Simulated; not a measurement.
**C₃H₁₀Si₂: single points with varied inputs**

Aim: run C₃H₁₀Si₂ under a spread of inputs, and see what each costs and gives.

The runs use an electronic-structure code, Gaussian basis; the settings change from run to run.

### 1 The relaxed structure

The structure was relaxed beforehand with PBE0-D4 in a triple-zeta def2 set.

SMILES `C[SiH2]/C=C/[SiH3]`, 15 atoms, charge 0, spin multiplicity 1.

Atoms are counted from 1 here; the program's logs count them from 0.

Bond lengths: C1–Si2 1.871 Å, C1–H6 1.092 Å, C1–H7 1.093 Å, C1–H8 1.093 Å, Si2–C3 1.867 Å, Si2–H9 1.491 Å, Si2–H10 1.490 Å, C3–C4 1.338 Å, C3–H11 1.092 Å, C4–Si5 1.863 Å, C4–H12 1.091 Å, Si5–H13 1.489 Å, Si5–H14 1.487 Å, Si5–H15 1.489 Å. Angles: Si2–C1–H6 110.8°, Si2–C1–H7 110.8°, Si2–C1–H8 110.8°, H6–C1–H7 108.1°, H6–C1–H8 108.3°, H7–C1–H8 107.9°, C1–Si2–C3 111.3°, C1–Si2–H9 109.2°, C1–Si2–H10 110.7°, C3–Si2–H9 109.4°, C3–Si2–H10 107.6°, H9–Si2–H10 108.6°, Si2–C3–C4 123.8°, Si2–C3–H11 118.2°, C4–C3–H11 118.0°, C3–C4–Si5 123.7°, C3–C4–H12 118.1°, Si5–C4–H12 118.2° and more.

Geometry (Å):

```xyz
15

C    -2.6131   -0.8391   -0.4485
Si   -0.9434   -0.6021   -1.2587
C     0.3972   -0.3376    0.0129
C     1.1313    0.7774    0.1001
Si    2.4580    1.0439    1.3804
H    -2.8867    0.0398    0.1396
H    -2.6021   -1.7045    0.2186
H    -3.3888   -1.0034   -1.2002
H    -0.6202   -1.8074   -2.0749
H    -0.9553    0.5886   -2.1537
H     0.5892   -1.1348    0.7341
H     0.9432    1.5754   -0.6203
H     3.7772    1.2838    0.7338
H     2.5430   -0.1632    2.2444
H     2.1487    2.2325    2.2217
```

### 2 wB97X/STO-3G

Options: density fitting with cc-pVTZ-jkfit, a point charge of 2.00 e beside it.

Contents of in.yaml:

```yaml
crystal:
  periodic: [false, false, false]
  atoms:
    - {symbol: C, position_ang: [-2.613141, -0.839059, -0.448489]}
    - {symbol: Si, position_ang: [-0.943393, -0.602138, -1.258730]}
    - {symbol: C, position_ang: [0.397195, -0.337557, 0.012853]}
    - {symbol: C, position_ang: [1.131339, 0.777426, 0.100097]}
    - {symbol: Si, position_ang: [2.457997, 1.043852, 1.380357]}
    - {symbol: H, position_ang: [-2.886665, 0.039792, 0.139560]}
    - {symbol: H, position_ang: [-2.602067, -1.704451, 0.218623]}
    - {symbol: H, position_ang: [-3.388846, -1.003430, -1.200159]}
    - {symbol: H, position_ang: [-0.620200, -1.807385, -2.074935]}
    - {symbol: H, position_ang: [-0.955305, 0.588563, -2.153672]}
    - {symbol: H, position_ang: [0.589217, -1.134790, 0.734061]}
    - {symbol: H, position_ang: [0.943234, 1.575396, -0.620347]}
    - {symbol: H, position_ang: [3.777153, 1.283836, 0.733837]}
    - {symbol: H, position_ang: [2.543029, -0.163159, 2.244374]}
    - {symbol: H, position_ang: [2.148655, 2.232504, 2.221669]}
basis:
  gaussian: {orbitals: STO-3G, fitting: {mean_field: cc-pVTZ-jkfit}, point_charges: [{charge: 2.00, position_ang: [6.908, 0.196, 1.000]}]}
hamiltonian: {xc: {name: wB97X}}
output: {forces: true}
```

Command:

```console
dft run in.yaml --threads 4 --pin off --events-out ev --progress --plain --max-ram 10444MiB
```

Log, shortened:

```text
Functional definition: wB97X
  name "wB97X"
  cite "Chai & Head-Gordon, J. Chem. Phys. 128, 084106 (2008) doi:10.1063/1.2834918"
  cite "Becke, J. Chem. Phys. 107, 8554 (1997) doi:10.1063/1.475007"
[...]
  # The coefficients of nought are those of the uniform gas.
[...]
      + exact_x_lr(omega)
[...]
      + integral(e_c_pw_opposite_spin*poly(b97_u_opposite, 1, cos1, cos2, cos3, cos4))
779 factors; integrals over basis functions are off by at most 8.5e-4 eV
779 factors; integrals over basis functions are off by at most 3.1e-7 eV
[...]
mean field -18807.70705741 eV, -691.1704860381 hartree, gradient 7.5e-5 eV, S^2 0.000000; 0 other end points of the search recorded, 0 dependent functions left out
[...]
reference -18807.70703051 eV, -691.1704850497 hartree; 28, 28 occupied and 15, 15 virtual orbitals, 779 factors
Total energy: -18807.70703051 eV, -691.1704850497 hartree
Atom 0 at    -2.613141    -0.839059    -0.448489 Å, force     0.355365     0.048022     0.015499 eV/Å
Atom 1 at    -0.943393    -0.602138    -1.258730 Å, force    -0.182421    -0.068826    -1.486300 eV/Å
Atom 2 at     0.397195    -0.337557     0.012853 Å, force     0.111420     0.391040    -0.154226 eV/Å
Atom 3 at     1.131339     0.777426     0.100097 Å, force     0.283156    -0.471279     0.092730 eV/Å
Atom 4 at     2.457997     1.043852     1.380357 Å, force    -0.588868     0.402638     0.643219 eV/Å
Atom 5 at    -2.886665     0.039792     0.139560 Å, force    -0.095368     0.031260     0.041733 eV/Å
Atom 6 at    -2.602067    -1.704451     0.218623 Å, force    -0.050573    -0.039378     0.045699 eV/Å
Atom 7 at    -3.388846    -1.003430    -1.200159 Å, force    -0.029654     0.012824    -0.040081 eV/Å
Atom 8 at    -0.620200    -1.807385    -2.074935 Å, force    -0.115393     0.954205     0.706429 eV/Å
Atom 9 at    -0.955305     0.588563    -2.153672 Å, force     0.075176    -0.927355     0.749618 eV/Å
Atom 10 at     0.589217    -1.134790     0.734061 Å, force    -0.000530    -0.246619     0.174007 eV/Å
Atom 11 at     0.943234     1.575396    -0.620347 Å, force     0.031940     0.243306    -0.047165 eV/Å
Atom 12 at     3.777153     1.283836     0.733837 Å, force    -0.444586    -0.399999     0.599461 eV/Å
Atom 13 at     2.543029    -0.163159     2.244374 Å, force     0.333646     0.910186    -0.685780 eV/Å
Atom 14 at     2.148655     2.232504     2.221669 Å, force     0.517610    -0.921799    -0.618591 eV/Å
Dipole moment:    -0.432086    -0.095116    -0.053062 e Å
```

Wall time 1.1 s (4 threads of INTEL XEON PLATINUM 8581C at 2.30GHz, shared host).

Largest force 1.499 eV/Å, dipole 2.14 D.

### 3 r2SCAN50/def2-mTZVPP

Set apart from the defaults: atoms shaken by 0.15 Å, a point charge of -1.00 e beside it, D4 dispersion, high accuracy, the search for lower states set to light.

Contents of in.yaml:

```yaml
crystal:
  periodic: [false, false, false]
  atoms:
    - {symbol: C, position_ang: [-2.772858, -0.859997, -0.461409]}
    - {symbol: Si, position_ang: [-1.094609, -0.486710, -1.305265]}
    - {symbol: C, position_ang: [0.299542, -0.288112, -0.053044]}
    - {symbol: C, position_ang: [1.339378, 0.797740, 0.041206]}
    - {symbol: Si, position_ang: [2.544115, 1.202064, 1.430240]}
    - {symbol: H, position_ang: [-3.081100, 0.190189, 0.165872]}
    - {symbol: H, position_ang: [-2.769472, -1.720450, 0.424619]}
    - {symbol: H, position_ang: [-3.234057, -0.755602, -1.363504]}
    - {symbol: H, position_ang: [-0.743215, -1.625420, -2.369008]}
    - {symbol: H, position_ang: [-0.808956, 0.644364, -2.358028]}
    - {symbol: H, position_ang: [0.769829, -1.125386, 0.516998]}
    - {symbol: H, position_ang: [0.865086, 1.499923, -0.543252]}
    - {symbol: H, position_ang: [3.704299, 1.323137, 0.769569]}
    - {symbol: H, position_ang: [2.550492, -0.000364, 2.243085]}
    - {symbol: H, position_ang: [1.902088, 2.396856, 2.374549]}
basis:
  gaussian: {orbitals: def2-mTZVPP, point_charges: [{charge: -1.00, position_ang: [7.925, -0.084, 0.103]}]}
hamiltonian: {xc: {name: r2SCAN50}, dispersion: d4}
accuracy: high
scf: {lower_state_search: light}
```

Same command.

Log, shortened:

```text
Functional definition: r2SCAN50
  name "r2SCAN50"
  cite "Bursch, Neugebauer, Ehlert & Grimme, J. Chem. Phys. 156, 134105 (2022) doi:10.1063/5.0086040"
  cite "Furness, Kaplan, Ning, Perdew & Sun, J. Phys. Chem. Lett. 11, 8208 (2020) doi:10.1021/acs.jpclett.0c02405"
  cite "Furness, Kaplan, Ning, Perdew & Sun, J. Phys. Chem. Lett. 11, 9248 (2020) doi:10.1021/acs.jpclett.0c03077"
  parent r2scan
[...]
3576 factors; integrals over basis functions are off by at most 3.6e-8 eV
[...]
mean field -19021.89325185 eV, -699.0416835033 hartree, gradient 6.9e-8 eV, S^2 0.000000; 0 other end points of the search recorded, 0 dependent functions left out
reference -19021.89325263 eV, -699.0416835318 hartree; 28, 28 occupied and 133, 133 virtual orbitals, 3576 factors
Total energy: -19022.00146123 eV, -699.0456601246 hartree
```

Run time: 6 s. Hardware: 4 threads of INTEL XEON PLATINUM 8581C at 2.30GHz, shared host; peak memory 0.95 GiB.

### 4 rPW86-PBE/cc-pVTZ

Set apart from the defaults: atoms shaken by 0.03 Å.

Contents of in.yaml:

```yaml
crystal:
  periodic: [false, false, false]
  atoms:
    - {symbol: C, position_ang: [-2.633211, -0.827709, -0.406510]}
    - {symbol: Si, position_ang: [-0.919567, -0.604658, -1.235165]}
    - {symbol: C, position_ang: [0.378053, -0.367401, 0.034903]}
    - {symbol: C, position_ang: [1.129825, 0.784307, 0.117510]}
    - {symbol: Si, position_ang: [2.445035, 1.024774, 1.349033]}
    - {symbol: H, position_ang: [-2.849100, 0.092747, 0.131367]}
    - {symbol: H, position_ang: [-2.620589, -1.648835, 0.204923]}
    - {symbol: H, position_ang: [-3.416089, -1.005870, -1.197096]}
    - {symbol: H, position_ang: [-0.649677, -1.787180, -2.077510]}
    - {symbol: H, position_ang: [-0.934335, 0.557766, -2.175088]}
    - {symbol: H, position_ang: [0.604174, -1.084026, 0.750638]}
    - {symbol: H, position_ang: [0.933466, 1.578871, -0.641688]}
    - {symbol: H, position_ang: [3.764716, 1.319675, 0.728678]}
    - {symbol: H, position_ang: [2.511354, -0.195458, 2.252307]}
    - {symbol: H, position_ang: [2.106846, 2.185595, 2.206841]}
basis:
  gaussian: {orbitals: cc-pVTZ}
hamiltonian: {xc: {name: rPW86-PBE}}
```

Same command.

Log:

```text
Functional definition: rPW86-PBE
  name "rPW86-PBE"
  cite "Murray, Lee & Langreth, J. Chem. Theory Comput. 5, 2754 (2009) doi:10.1021/ct900365q"
  cite "Perdew, Burke & Ernzerhof, Phys. Rev. Lett. 77, 3865 (1996) doi:10.1103/PhysRevLett.77.3865"
  parent pbe
  exchange = rpw86_x
  correlation = pbe_c
1642 factors; their error is unknown
mean field evaluation 1: about -19038.0041 eV, gradient 8.4e1 eV
mean field evaluation 2: about -19010.5038 eV, gradient 1.2e2 eV
mean field evaluation 4: about -19053.8168 eV, gradient 1.7e1 eV
mean field evaluation 8: about -19054.5459 eV, gradient 9.0e-2 eV
mean field evaluation 16: about -19054.4856 eV, gradient 5.1e-5 eV
mean field -19054.48564465 eV, -700.2394318467 hartree, gradient 5.1e-5 eV, S^2 0.000000; 0 other end points of the search recorded, 0 dependent functions left out
reference -19054.48579169 eV, -700.2394372504 hartree; 28, 28 occupied and 270, 270 virtual orbitals, 1642 factors
Total energy: -19054.48579169 eV, -700.2394372504 hartree
```

Run time: 3.1 s. Hardware: 4 threads of INTEL XEON PLATINUM 8581C at 2.30GHz, shared host.

### 5 SPW92/def2-TZVP

Options: high accuracy.

Contents of in.yaml:

```yaml
crystal:
  periodic: [false, false, false]
  atoms:
    - {symbol: C, position_ang: [-2.613141, -0.839059, -0.448489]}
    - {symbol: Si, position_ang: [-0.943393, -0.602138, -1.258730]}
    - {symbol: C, position_ang: [0.397195, -0.337557, 0.012853]}
    - {symbol: C, position_ang: [1.131339, 0.777426, 0.100097]}
    - {symbol: Si, position_ang: [2.457997, 1.043852, 1.380357]}
    - {symbol: H, position_ang: [-2.886665, 0.039792, 0.139560]}
    - {symbol: H, position_ang: [-2.602067, -1.704451, 0.218623]}
    - {symbol: H, position_ang: [-3.388846, -1.003430, -1.200159]}
    - {symbol: H, position_ang: [-0.620200, -1.807385, -2.074935]}
    - {symbol: H, position_ang: [-0.955305, 0.588563, -2.153672]}
    - {symbol: H, position_ang: [0.589217, -1.134790, 0.734061]}
    - {symbol: H, position_ang: [0.943234, 1.575396, -0.620347]}
    - {symbol: H, position_ang: [3.777153, 1.283836, 0.733837]}
    - {symbol: H, position_ang: [2.543029, -0.163159, 2.244374]}
    - {symbol: H, position_ang: [2.148655, 2.232504, 2.221669]}
basis:
  gaussian: {orbitals: def2-TZVP}
hamiltonian: {xc: {name: SPW92}}
accuracy: high
output: {forces: true}
```

Same command.

Log, shortened:

```text
Functional definition: SPW92
  name "SPW92"
  cite "Dirac, Proc. Camb. Phil. Soc. 26, 376 (1930) doi:10.1017/S0305004100016108"
  cite "Slater, Phys. Rev. 81, 385 (1951) doi:10.1103/PhysRev.81.385"
  cite "Perdew & Wang, Phys. Rev. B 45, 13244 (1992) doi:10.1103/PhysRevB.45.13244"
[...]
4327 factors; integrals over basis functions are off by at most 3.0e-8 eV
[...]
mean field -18935.60574456 eV, -695.8706760979 hartree, gradient 5.2e-8 eV, S^2 0.000000; 0 other end points of the search recorded, 0 dependent functions left out
[...]
reference -18935.60574962 eV, -695.8706762840 hartree; 28, 28 occupied and 199, 199 virtual orbitals, 4327 factors
Total energy: -18935.60574962 eV, -695.8706762840 hartree
Atom 0 at    -2.613141    -0.839059    -0.448489 Å, force     0.416236     0.054153    -0.193237 eV/Å
[...]
Atom 5 at    -2.886665     0.039792     0.139560 Å, force    -0.056725     0.239347     0.150589 eV/Å
Atom 6 at    -2.602067    -1.704451     0.218623 Å, force     0.015813    -0.230435     0.170859 eV/Å
Atom 7 at    -3.388846    -1.003430    -1.200159 Å, force    -0.192711    -0.044109    -0.210275 eV/Å
Atom 8 at    -0.620200    -1.807385    -2.074935 Å, force     0.033118    -0.131510    -0.081730 eV/Å
Atom 9 at    -0.955305     0.588563    -2.153672 Å, force     0.015712     0.145852    -0.086145 eV/Å
Atom 10 at     0.589217    -1.134790     0.734061 Å, force     0.058755    -0.268250     0.236366 eV/Å
Atom 11 at     0.943234     1.575396    -0.620347 Å, force    -0.058302     0.267181    -0.238560 eV/Å
Atom 12 at     3.777153     1.283836     0.733837 Å, force     0.142724     0.031181    -0.069859 eV/Å
Atom 13 at     2.543029    -0.163159     2.244374 Å, force    -0.006112    -0.146767     0.087303 eV/Å
Atom 14 at     2.148655     2.232504     2.221669 Å, force    -0.030188     0.132071     0.087740 eV/Å
Dipole moment:    -0.180841    -0.035343     0.045924 e Å
```

Wall time 8 s (4 threads of INTEL XEON PLATINUM 8581C at 2.30GHz, shared host); peak memory 1.4 GiB.

Largest force 0.462 eV/Å, dipole 0.91 D.

### 6 B2PLYP/def2-SVP

This run has unrestricted orbitals.

in.yaml: that of step 5 with these lines changed.

```diff
@@ -19,5 +19,4 @@
 basis:
-  gaussian: {orbitals: def2-TZVP}
-hamiltonian: {xc: {name: SPW92}}
-accuracy: high
-output: {forces: true}
+  gaussian: {orbitals: def2-SVP}
+magnetization: {spin_polarized: true, initial_magnetization: 0}
+hamiltonian: {xc: {name: B2PLYP}}
```

Launched as before.

Log, shortened:

```text
Functional definition: B2PLYP
  name "B2PLYP"
  cite "Grimme, J. Chem. Phys. 124, 034108 (2006) doi:10.1063/1.2148954"
  cite "Becke, Phys. Rev. A 38, 3098 (1988) doi:10.1103/PhysRevA.38.3098"
  cite "Lee, Yang & Parr, Phys. Rev. B 37, 785 (1988) doi:10.1103/PhysRevB.37.785"
[...]
1286 factors; integrals over basis functions are off by at most 1.3e-3 eV
[...]
mean field -19004.88408180 eV, -698.4166080331 hartree, gradient 7.8e-6 eV, S^2 0.000000; 0 other end points of the search recorded, 0 dependent functions left out
13 core orbitals not correlated: weight in the atoms' cores, before any rotation towards them, 1.000 or more for the frozen orbitals, at most 0.000 for the correlated occupied ones
reference -19004.88429203 eV, -698.4166157589 hartree; 15, 15 occupied and 100, 100 virtual orbitals, 1286 factors
second order -20.58578282 eV of doubles, -0.00000000 eV of singles
Total energy: -19010.44245339 eV, -698.6208744214 hartree
```

Run time: 1.8 s. Hardware: 4 threads of INTEL XEON PLATINUM 8581C at 2.30GHz, shared host.

⟨S²⟩ 0.000.

### 7 B3LYP5/aug-pcseg-2

Options: unrestricted orbitals, atoms shaken by 0.08 Å, density fitting with cc-pVTZ-jkfit, high accuracy, the search for lower states set to full.

Contents of in.yaml:

```yaml
crystal:
  periodic: [false, false, false]
  atoms:
    - {symbol: C, position_ang: [-2.473723, -0.717731, -0.543390]}
    - {symbol: Si, position_ang: [-1.048718, -0.501182, -1.244676]}
    - {symbol: C, position_ang: [0.372116, -0.340391, 0.063566]}
    - {symbol: C, position_ang: [0.938287, 0.785810, 0.263497]}
    - {symbol: Si, position_ang: [2.533200, 1.048555, 1.256618]}
    - {symbol: H, position_ang: [-2.968271, 0.013285, 0.075168]}
    - {symbol: H, position_ang: [-2.570345, -1.586473, 0.120163]}
    - {symbol: H, position_ang: [-3.561026, -0.949524, -1.301044]}
    - {symbol: H, position_ang: [-0.677445, -1.711927, -2.063528]}
    - {symbol: H, position_ang: [-0.909926, 0.603786, -2.071660]}
    - {symbol: H, position_ang: [0.554064, -1.090044, 0.738644]}
    - {symbol: H, position_ang: [0.948181, 1.572464, -0.680446]}
    - {symbol: H, position_ang: [3.705893, 1.154683, 0.764107]}
    - {symbol: H, position_ang: [2.489473, 0.015844, 2.278234]}
    - {symbol: H, position_ang: [2.125932, 2.281446, 2.081837]}
basis:
  gaussian: {orbitals: aug-pcseg-2, fitting: {mean_field: cc-pVTZ-jkfit}}
magnetization: {spin_polarized: true, initial_magnetization: 0}
hamiltonian: {xc: {name: B3LYP5}}
accuracy: high
scf: {lower_state_search: full}
```

The command is unchanged.

Log, shortened:

```text
Functional definition: B3LYP5
  name "B3LYP5"
  cite "Stephens, Devlin, Chabalowski & Frisch, J. Phys. Chem. 98, 11623 (1994) doi:10.1021/j100096a001"
  cite "Becke, Phys. Rev. A 38, 3098 (1988) doi:10.1103/PhysRevA.38.3098"
  cite "Lee, Yang & Parr, Phys. Rev. B 37, 785 (1988) doi:10.1103/PhysRevB.37.785"
  cite "Vosko, Wilk & Nusair, Can. J. Phys. 58, 1200 (1980) doi:10.1139/p80-159"
[...]
779 factors; integrals over basis functions are off by at most 8.2e-1 eV
[...]
mean field -19023.46833145 eV, -699.0995666109 hartree, gradient 3.6e-8 eV, S^2 0.000000; 0 other end points of the search recorded, 0 dependent functions left out
reference -19023.46839781 eV, -699.0995690494 hartree; 28, 28 occupied and 440, 440 virtual orbitals, 779 factors
Total energy: -19023.46839781 eV, -699.0995690494 hartree
```

Wall time 23 s (4 threads of INTEL XEON PLATINUM 8581C at 2.30GHz, shared host); peak memory 1.7 GiB.

⟨S²⟩ 0.000.

### 8 B3LYP5/ANO-RCC-VTZP

Contents of in.yaml:

```yaml
crystal:
  periodic: [false, false, false]
  atoms:
    - {symbol: C, position_ang: [-2.613141, -0.839059, -0.448489]}
    - {symbol: Si, position_ang: [-0.943393, -0.602138, -1.258730]}
    - {symbol: C, position_ang: [0.397195, -0.337557, 0.012853]}
    - {symbol: C, position_ang: [1.131339, 0.777426, 0.100097]}
    - {symbol: Si, position_ang: [2.457997, 1.043852, 1.380357]}
    - {symbol: H, position_ang: [-2.886665, 0.039792, 0.139560]}
    - {symbol: H, position_ang: [-2.602067, -1.704451, 0.218623]}
    - {symbol: H, position_ang: [-3.388846, -1.003430, -1.200159]}
    - {symbol: H, position_ang: [-0.620200, -1.807385, -2.074935]}
    - {symbol: H, position_ang: [-0.955305, 0.588563, -2.153672]}
    - {symbol: H, position_ang: [0.589217, -1.134790, 0.734061]}
    - {symbol: H, position_ang: [0.943234, 1.575396, -0.620347]}
    - {symbol: H, position_ang: [3.777153, 1.283836, 0.733837]}
    - {symbol: H, position_ang: [2.543029, -0.163159, 2.244374]}
    - {symbol: H, position_ang: [2.148655, 2.232504, 2.221669]}
basis:
  gaussian: {orbitals: ANO-RCC-VTZP}
hamiltonian: {xc: {name: B3LYP5}}
output: {forces: true}
```

Launched as before.

Log, shortened:

```text
Functional definition: B3LYP5
  name "B3LYP5"
  cite "Stephens, Devlin, Chabalowski & Frisch, J. Phys. Chem. 98, 11623 (1994) doi:10.1021/j100096a001"
  cite "Becke, Phys. Rev. A 38, 3098 (1988) doi:10.1103/PhysRevA.38.3098"
  cite "Lee, Yang & Parr, Phys. Rev. B 37, 785 (1988) doi:10.1103/PhysRevB.37.785"
  cite "Vosko, Wilk & Nusair, Can. J. Phys. 58, 1200 (1980) doi:10.1139/p80-159"
[...]
1935 factors; their error is unknown
[...]
mean field -19061.18396544 eV, -700.4855905954 hartree, gradient 2.1e-5 eV, S^2 0.000000; 0 other end points of the search recorded, 0 dependent functions left out
[...]
reference -19061.18432705 eV, -700.4856038841 hartree; 28, 28 occupied and 270, 270 virtual orbitals, 1935 factors
Total energy: -19061.18432705 eV, -700.4856038841 hartree
Relativity: scalar
[...]
Atom 5 at    -2.886665     0.039792     0.139560 Å, force    -0.007377    -0.050228    -0.024446 eV/Å
Atom 6 at    -2.602067    -1.704451     0.218623 Å, force    -0.020068     0.042291    -0.027030 eV/Å
Atom 7 at    -3.388846    -1.003430    -1.200159 Å, force     0.020715     0.006162     0.050011 eV/Å
Atom 8 at    -0.620200    -1.807385    -2.074935 Å, force    -0.020870     0.054161     0.029880 eV/Å
Atom 9 at    -0.955305     0.588563    -2.153672 Å, force    -0.006762    -0.065657     0.036663 eV/Å
Atom 10 at     0.589217    -1.134790     0.734061 Å, force    -0.019431     0.044948    -0.052943 eV/Å
Atom 11 at     0.943234     1.575396    -0.620347 Å, force     0.024716    -0.045091     0.053629 eV/Å
Atom 12 at     3.777153     1.283836     0.733837 Å, force    -0.057905    -0.009050     0.038657 eV/Å
Atom 13 at     2.543029    -0.163159     2.244374 Å, force     0.004643     0.069140    -0.039036 eV/Å
Atom 14 at     2.148655     2.232504     2.221669 Å, force     0.023679    -0.055916    -0.035494 eV/Å
Dipole moment:    -0.170765    -0.035404     0.039555 e Å
```

Run time: 10 s. Hardware: 4 threads of INTEL XEON PLATINUM 8581C at 2.30GHz, shared host; peak memory 1.5 GiB.

Largest force 0.235 eV/Å, dipole 0.86 D.

[end of part 1 of 2]

Hardware used for the timed runs behind this: 4 threads of Intel Xeon Platinum 8581C. The machines were shared, and the program was a development build.
